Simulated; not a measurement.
**Cl3HMoO2: inputs that go wrong**

Aim: try 4 inputs for Cl3HMoO2 as typed, read how each ends, and find what has to change.

Program: an electronic-structure code, Gaussian basis. Level of theory: the settings change from run to run. These are calculated values, not measurements.

## (1) The molecule

The structure was relaxed beforehand with PBE0-D4 in a triple-zeta def2 set. Mo takes a core potential in def2 sets; no spin-orbit term is included.

SMILES `[O]=[Mo]([OH])([Cl])([Cl])[Cl]`, 7 atoms, charge 0, spin multiplicity 1.

Atoms are counted from 1 here; the program's logs count them from 0.

Bond lengths: O1–Mo2 1.641 Å, Mo2–O3 1.853 Å, Mo2–Cl4 2.280 Å, Mo2–Cl5 2.285 Å, Mo2–Cl6 2.310 Å, O3–H7 0.963 Å. Angles: O1–Mo2–O3 101.4°, O1–Mo2–Cl4 108.2°, O1–Mo2–Cl5 101.0°, O1–Mo2–Cl6 109.6°, O3–Mo2–Cl4 89.4°, O3–Mo2–Cl5 157.3°, O3–Mo2–Cl6 84.8°, Cl4–Mo2–Cl5 87.1°, Cl4–Mo2–Cl6 142.1°, Cl5–Mo2–Cl6 84.3°, Mo2–O3–H7 127.6°.

## (2) Attempt 1

in.yaml reads:

```yaml
crystal:
  periodic: [false, false, false]
  atoms:
    - {symbol: O, position_ang: [-1.870973, -0.165626, 0.364883]}
    - {symbol: Mo, position_ang: [-0.327458, 0.049140, -0.148016]}
    - {symbol: O, position_ang: [0.619363, -0.892673, 1.136447]}
    - {symbol: Cl, position_ang: [0.153397, -1.584639, -1.663583]}
    - {symbol: Cl, position_ang: [-0.647834, 1.445189, -1.927955]}
    - {symbol: Cl, position_ang: [0.572979, 1.920960, 0.863622]}
    - {symbol: H, position_ang: [1.561826, -0.840352, 1.328804]}
basis:
  gaussian: {orbitals: ANO-RCC-VTZP}
magnetization: {spin_polarized: true, initial_magnetization: 0}
hamiltonian: {xc: {name: B97}}
accuracy: high
output: {forces: true}
```

The run is started by

```sh
$ dft run in.yaml --threads 4 --pin off --events-out ev --progress --plain --max-ram 11315MiB
```

Standard output:

```text
Functional definition: B97
  name "B97"
  cite "Becke, J. Chem. Phys. 107, 8554 (1997) doi:10.1063/1.475007"
  parameter cx = 0.1943
  parameter cx0 = 0.8094
  parameter cx1 = 0.5073
  parameter cx2 = 0.7481
  parameter css0 = 0.1737
  parameter css1 = 2.3487
  parameter css2 = -2.4868
  parameter cos0 = 0.9454
  parameter cos1 = 0.7471
  parameter cos2 = -4.5961
  exchange = spin_sum(e_x_unif_s*poly(b97_u_x, cx0, cx1, cx2)) + cx*exact_x
  correlation = spin_sum(e_c_pw_same_spin*poly(b97_u_same, css0, css1, css2))
      + integral(e_c_pw_opposite_spin*poly(b97_u_opposite, cos0, cos1, cos2))
4583 factors; integrals over basis functions are off by at most 4.7e-9 eV
mean field evaluation 1: about -151945.2326 eV, gradient 6.5e1 eV
mean field evaluation 2: about -151665.0493 eV, gradient 2.7e2 eV
mean field evaluation 4: about -151957.8172 eV, gradient 1.7e1 eV
mean field evaluation 8: about -151959.0112 eV, gradient 9.2e-1 eV
mean field evaluation 16: about -151959.1979 eV, gradient 2.9e-3 eV
mean field -151959.19794763 eV, -5584.3975229314 hartree, gradient 5.9e-8 eV, S^2 0.000000; 0 other end points of the search recorded, 0 dependent functions left out
the calculation of the forces begins
```

Run time: 8.7 min. Hardware: 4 threads of Arm Neoverse V1, shared host.

Time ran out.

## (3) Attempt 2

in.yaml reads:

```yaml
crystal:
  periodic: [false, false, false]
  atoms:
    - {symbol: O, position_ang: [-4.116140, -0.364376, 0.802743]}
    - {symbol: Mo, position_ang: [-0.720408, 0.108108, -0.325635]}
    - {symbol: O, position_ang: [1.362598, -1.963881, 2.500183]}
    - {symbol: Cl, position_ang: [0.337472, -3.486207, -3.659882]}
    - {symbol: Cl, position_ang: [-1.425234, 3.179415, -4.241501]}
    - {symbol: Cl, position_ang: [1.260555, 4.226112, 1.899968]}
    - {symbol: H, position_ang: [3.436016, -1.848773, 2.923368]}
basis:
  gaussian: {orbitals: ANO-RCC-VTZP}
hamiltonian: {xc: {name: r2SCAN50}, dispersion: d3bj}
output: {forces: true}
```

The command is unchanged.

Standard output:

```text
Warning: the engine holds no damping parameters fitted to this dispersion correction and functional, so the run takes those fitted to r2scan50 beside the three-body term, which d3bj leaves out (hamiltonian.dispersion, under Limitations)
Functional definition: r2SCAN50
  name "r2SCAN50"
  cite "Bursch, Neugebauer, Ehlert & Grimme, J. Chem. Phys. 156, 134105 (2022) doi:10.1063/5.0086040"
  cite "Furness, Kaplan, Ning, Perdew & Sun, J. Phys. Chem. Lett. 11, 8208 (2020) doi:10.1021/acs.jpclett.0c02405"
  cite "Furness, Kaplan, Ning, Perdew & Sun, J. Phys. Chem. Lett. 11, 9248 (2020) doi:10.1021/acs.jpclett.0c03077"
  parent r2scan
  parameter a = 0.5
  parameter k0 = 0.174
  parameter k1 = 0.065
  parameter a1 = 4.9479
  exchange = (1 - a)*r2scan_x(k0 = k0, k1 = k1, a1 = a1) + a*exact_x
  correlation = r2scan_c
1613 factors; integrals over basis functions are off by at most 1.3e-3 eV
mean field evaluation 1: about -151781.9154 eV, gradient 1.4e2 eV
mean field evaluation 2: about -147170.1821 eV, gradient 1.3e3 eV
mean field evaluation 4: about -148874.1204 eV, gradient 1.1e3 eV
mean field evaluation 8: about -151917.4193 eV, gradient 2.2e1 eV
mean field evaluation 16: about -151922.1023 eV, gradient 3.7e0 eV
mean field evaluation 32: about -151922.4445 eV, gradient 7.6e0 eV
Error: SIGTERM received: run cancelled behind 54 evaluations of the mean field
```

Wall time 91 s (4 threads of Arm Neoverse V1, shared host).

What is wrong: Time ran out. The geometry is stretched to more than twice its size. The shortest distance is 2.12 Å (O3–H7), against 0.96 Å in the relaxed molecule. To mend it, use the relaxed coordinates.

## (4) Attempt 3

in.yaml reads:

```yaml
crystal:
  periodic: [false, false, false]
  atoms:
    - {symbol: O, position_ang: [-1.870973, -0.165626, 0.364883]}
    - {symbol: Mo, position_ang: [-0.327458, 0.049140, -0.148016]}
    - {symbol: O, position_ang: [0.619363, -0.892673, 1.136447]}
    - {symbol: Cl, position_ang: [0.153397, -1.584639, -1.663583]}
    - {symbol: Cl, position_ang: [-0.647834, 1.445189, -1.927955]}
    - {symbol: Cl, position_ang: [0.572979, 1.920960, 0.863622]}
    - {symbol: H, position_ang: [1.561826, -0.840352, 1.328804]}
basis:
  gaussian: {orbitals: def2-TZVP}
hamiltonian: {xc: {name: HF}}
correlation: {method: mp2, frozen_orbitals: {O: 0}}
output: {forces: true}
```

Same command.

Standard output:

```text
Functional definition: HF
  name "HF"
  cite "Fock, Z. Phys. 61, 126 (1930) doi:10.1007/BF01340294"
  parent pbe
  exchange = exact_x
  correlation = 0
Error: "frozen_orbitals" has no count for Mo
```

Wall time 0.05 s (4 threads of Arm Neoverse V1, shared host).

What is wrong: Refused before any calculation. Frozen orbitals are typed for one element alone, and the program wants a count for each. Fix: leave frozen_orbitals out, or give every element a count that its core really has.

## (5) Attempt 4

in.yaml reads:

```yaml
crystal:
  periodic: [false, false, false]
  atoms:
    - {symbol: O, position_ang: [-1.870973, -0.165626, 0.364883]}
    - {symbol: Mo, position_ang: [-0.327458, 0.049140, -0.148016]}
    - {symbol: O, position_ang: [0.619363, -0.892673, 1.136447]}
    - {symbol: Cl, position_ang: [0.153397, -1.584639, -1.663583]}
    - {symbol: Cl, position_ang: [-0.647834, 1.445189, -1.927955]}
    - {symbol: Cl, position_ang: [0.572979, 1.920960, 0.863622]}
    - {symbol: H, position_ang: [1.561826, -0.840352, 1.328804]}
basis:
  gaussian: {orbitals: def2-TZVPD}
total_charge: -1
magnetization: {spin_polarized: true, initial_magnetization: 2}
hamiltonian: {xc: {name: wB97X}}
scf: {lower_state_search: full}
output: {forces: true}
```

Same command.

Standard output:

```text
Error: a molecule whose nuclei and cores have a total charge of 82 cannot have a net charge of -1 together with 2 unpaired electrons
```

Run time: 0.05 s. Hardware: 4 threads of Arm Neoverse V1, shared host.

Diagnosis: Refused before any calculation. The number of unpaired electrons doesn't fit the electron count. Fix: make charge and initial_magnetization agree: an even electron count takes an even number of unpaired electrons.

## (6) Summary

| attempt | level | ended | cause | time |
| --- | --- | --- | --- | --- |
| 1 | B97/ANO-RCC-VTZP | timeout | the time limit | 8.7 min |
| 2 | r2SCAN50/ANO-RCC-VTZP | timeout | the geometry is stretched to more than twice its size | 91 s |
| 3 | MP2/def2-TZVP | refused | frozen orbitals are typed for one element alone, and the program wants a count for each | 0.05 s |
| 4 | wB97X/def2-TZVPD | refused | the number of unpaired electrons doesn't fit the electron count | 0.05 s |

In words: 2 timeout, 2 refused. A refusal costs next to no computing time.
